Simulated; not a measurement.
# W: response to strain

Aim: deform W (xy engineering shear strain of -2 %) and compute stress, forces and field gradients with LAPW, PAW and all-electron datasets made for the crystal.

Program: an electronic-structure code. Level of theory: DFT PBE, scalar-relativistic. These are calculated values, not measurements.

## 1. The starting structure

The structure is cubic, space group Fm-3m (No. 225). Conventional cell: a = 4.060 Å, b = 4.060 Å, c = 4.060 Å, α = 90.00°, β = 90.00°, γ = 90.00°. W (site symmetry m-3m) is surrounded by 12 W at 2.87 Å.

As a file:

```
W
1.0
     0.00000    2.03000    2.03000
     2.03000    0.00000    2.03000
     2.03000    2.03000    0.00000
W
1
Direct
  0.00000 0.00000 0.00000
```

## 2. After the deformation

Space group Fm-3m before, Immm after.

## 3. Full-potential LAPW

input.yaml

```yaml
crystal:
  lattice:
    - [-0.0203, 2.03, 2.03]
    - [2.03, -0.0203, 2.03]
    - [2.0097, 2.0097, 0.0]
  atoms:
    - { symbol: W, position: [0.0, 0.0, 0.0] }
kpoints:
  mp_grid: { grid: [14, 14, 14] }
scf:
  occupations: { method: fermi_dirac, width: 0.05 }
hamiltonian:
  xc: pbe
  pseudopotentials: { kind: all_electron, lapw: { basis_error: 0.001 } }
output:
  forces: true
  stress: true
  eigenvalues: true
```

The program printed, shortened:

```text
LAPW: plane waves up to 8.257 Å⁻¹, error target 1.0e-3 eV per atom; small_component_spin mean_spin; W in spheres of 1.421 Å, 38 of its electrons in bands, Dirac shells []
[...]
Pseudopotentials: kind: all_electron
Pseudopotential: W, LAPW, valence charge 38, Koelling and Harmon's equation, gaussian nucleus
Functional definition: PBE
[...]
Crystal: 1 atoms, lattice volume = 16.729 Å³
Basis set: ecut = 259.74065074348334 eV, 169 PW (Γ), exchange–correlation at level 2
Bands: 23, of which v1, the nominal top of the filled ones, is band 19 counted from 1 (18 counted from 0)
Symmetry: 8 space group operations
Space group: Immm (ITA 71), of the structure as read, at distance tolerance 2.6e-5 Å
k-points: 428 of 2744
[...]
SCF iter   1: F=—  HF=-439201.940426 eV  |F-HF|=—  |Δ(HF+E_count)|=         —  Δρ=3.21e-2  dr2=9.46e-2  ethr=2.48e-4  ⟨swp⟩=2.9  Hψ=62163  notcnv=0
[...]
the basis was enlarged: its passes take 435.8 KiB over the memory plan, 1 of 1 planned eigensolver slots
[...]
SCF iter   8: F=-439201.741865 eV  HF=-439201.741865 eV  |F-HF|=2.04e-8  |Δ(HF+E_count)|=   2.29e-7  Δρ=2.26e-5  dr2=7.76e-8  ethr=4.15e-9  ⟨swp⟩=2.0  Hψ=29210  notcnv=0
[...]
SCF converged after 8 iterations
Free energy (F): -439201.741865 eV
[...]
E sigma→0 (E₀):  -439201.737031 eV
Entropy (-TS):   -0.009667 eV (-9.667 meV/atom)
Fermi energy:    27.010457 eV
[...]
--- Forces (eV/Å), atoms counted from 1 ---
  atom   1  W     -0.00000000     0.00000000    -0.00000000
[...]
--- Stress (GPa, compression-positive) ---
       -4.654363      -3.040372      -0.000000
       -3.040372      -4.654363      -0.000000
       -0.000000      -0.000000      -4.098586
  P = ⅓ Tr σ = -4.4691 GPa (-44.691 kbar)
--- Band table (eV; the first three rows and the last of 428) ---
  k-point 0: bands = ["-205.6584", "-205.6582", "-205.6389", "-205.6347", "-205.6316", "-46.6166", "-10.3393", "-10.3147", "-10.2880", "-0.8340", "-0.8304", "-0.8276", "-0.8155", "-0.7858", "-0.7832", "-0.7794", "18.1301", "26.2975", "26.4627", "26.6541", "29.5227", "29.5235", "39.7537"]
[...]
```

Wall time 57 s (1 thread, shared host).

In short: pressure -4.47 GPa; no gap.

## 4. Frozen-core PAW

Edit input.yaml of step 3 so:

```diff
@@ -13,3 +13,3 @@
   xc: pbe
-  pseudopotentials: { kind: all_electron, lapw: { basis_error: 0.001 } }
+  pseudopotentials: { kind: paw }
 output:
@@ -18 +18,2 @@
   eigenvalues: true
+  efg: { contact_densities: true }
```

The program printed, shortened:

```text
W: output.efg is read without spin–orbit coupling, which moves field gradients at and beside such atoms by some per cent and up to a factor of two; PAW files take it under magnetization.noncollinear and magnetization.spin_orbit
[...]
Pseudopotentials: kind: paw
Pseudopotential: W, paw, valence charge 14, recommended cutoff 420 eV (normal)
[... 1 set-up line as earlier in the session ...]
[...]
Crystal: 1 atoms, lattice volume = 16.729 Å³
Basis set: ecut = 420 eV, 331 PW (Γ), exchange–correlation on 40×40×40 points (8 copies of the dense FFT grid, shifted against one another)
Bands: 11, of which v1, the nominal top of the filled ones, is band 7 counted from 1 (6 counted from 0)
[... 2 set-up lines as earlier in the session ...]
k-points: 428 of 2744
[...]
SCF converged after 6 iterations
Free energy (F): -10384.344516 eV
[...]
E sigma→0 (E₀):  -10384.339684 eV
Entropy (-TS):   -0.009664 eV (-9.664 meV/atom)
Fermi energy:    20.819277 eV
[...]
--- Forces (eV/Å), atoms counted from 1 ---
  atom   1  W      0.00000000    -0.00000000     0.00000000
[...]
--- Stress (GPa, compression-positive) ---
       -4.759874      -3.039523      -0.000000
       -3.039523      -4.759874      -0.000000
       -0.000000      -0.000000      -4.204540
  P = ⅓ Tr σ = -4.5748 GPa (-45.748 kbar)
--- PAW observables at the nuclei: V_zz in 10²¹ V/m², potentials from the cell's mean, atoms counted from 1 ---
  atom   1  W  V_zz =    +0.957965   η = 0.8227   by run symmetry: allowed
            electrostatic potential = -14819.758335 V   contact ρ = 8822110.885736 e/Å³
--- Band table (eV; the first three rows and the last of 428) ---
  k-point 0: bands = ["-52.8066", "-16.5250", "-16.5004", "-16.4738", "11.9413", "20.1065", "20.2716", "20.4630", "23.3311", "23.3319", "33.5825"]
[...]
```

It took 5.8 s on 1 thread, shared host.

Read from it: pressure -4.57 GPa; no gap; Vzz W 0.96 (η = 0.82) (10²¹ V/m²).

## 5. Datasets made for this crystal

Edit input.yaml of step 4 so:

```diff
@@ -13,3 +13,3 @@
   xc: pbe
-  pseudopotentials: { kind: paw }
+  pseudopotentials: { kind: all_electron, datasets: crystal }
 output:
```

The program printed, shortened:

```text
[...]
W: output.efg is read without spin–orbit coupling, which moves field gradients at and beside such atoms by some per cent and up to a factor of two; PAW files take it under magnetization.noncollinear and magnetization.spin_orbit
[...]
[... 1 set-up line as earlier in the session ...]
Pseudopotential: W, paw, valence charge 28, recommended cutoff 300 eV (normal), Koelling and Harmon's equation, gaussian nucleus
[... 1 set-up line as earlier in the session ...]
[...]
Crystal: 1 atoms, lattice volume = 16.729 Å³
Basis set: ecut = 300 eV, 181 PW (Γ), exchange–correlation on 36×36×36 points (8 copies of the dense FFT grid, shifted against one another)
Bands: 7, of which v1, the nominal top of the filled ones, is band 3 counted from 1 (2 counted from 0)
[... 2 set-up lines as earlier in the session ...]
k-points: 428 of 2744
[...]
Fermi energy:    27.010434 eV
[...]
  The terms above E_closure are by the made datasets' own strengths, without shells solved beside the bands.
--- Forces (eV/Å), atoms counted from 1 ---
  atom   1  W      0.00000000    -0.00000000    -0.00000000
[...]
--- Stress (GPa, compression-positive) ---
       -4.654700      -3.042591       0.000000
       -3.042591      -4.654700       0.000000
        0.000000       0.000000      -4.099146
  P = ⅓ Tr σ = -4.4695 GPa (-44.695 kbar)
  It holds what live shells' own plane waves past their cutoff add
--- PAW observables at the nuclei: V_zz in 10²¹ V/m², potentials from the cell's mean, atoms counted from 1 ---
  atom   1  W  V_zz =    +0.973764   η = 0.8298   by run symmetry: allowed
            electrostatic potential = -14819.735402 V   contact ρ = 8817774.053773 e/Å³
--- Band table (eV; the first three rows and the last of 428) ---
  k-point 0: bands = ["18.1301", "26.2975", "26.4626", "26.6540", "29.5228"]
[...]
```

Run time: 18 s. Hardware: 1 thread, shared host.

Result: pressure -4.47 GPa; no gap; Vzz W 0.97 (η = 0.83) (10²¹ V/m²).

## 6. Stress and forces compared

Stress (GPa, compression positive):

```csv
method,xx,yy,zz,yz,xz,xy
LAPW,-4.65,-4.65,-4.10,0.00,0.00,-3.04
PAW,-4.76,-4.76,-4.20,0.00,0.00,-3.04
crystal datasets,-4.65,-4.65,-4.10,0.00,0.00,-3.04
```

| method | pressure (GPa) | Vzz W (10²¹ V/m²) | SCF cycles, all passes | time |
| --- | --- | --- | --- | --- |
| LAPW | -4.47 | – | 8 | 57 s |
| PAW | -4.57 | 0.96 | 6 | 5.8 s |
| crystal datasets | -4.47 | 0.97 | 7 | 18 s |

## 7. What came out

| quantity | value |
| --- | --- |
| pressure | LAPW -4.47, PAW -4.57, crystal datasets -4.47 GPa |
| largest shear or deviatoric stress (LAPW) | 3.04 GPa |

The largest part of the stress beyond the pressure is 3.04 GPa in size, in the xy component. No run of the undeformed cell stands beside it, so the pressure holds what the given cell had before the change. PAW: stress within 0.11 GPa of LAPW. Crystal datasets: stress within 0.01 GPa of LAPW. Spin-orbit coupling is left out, though the cell holds W; in elements this heavy it can shift bands and gaps by tenths of an eV.
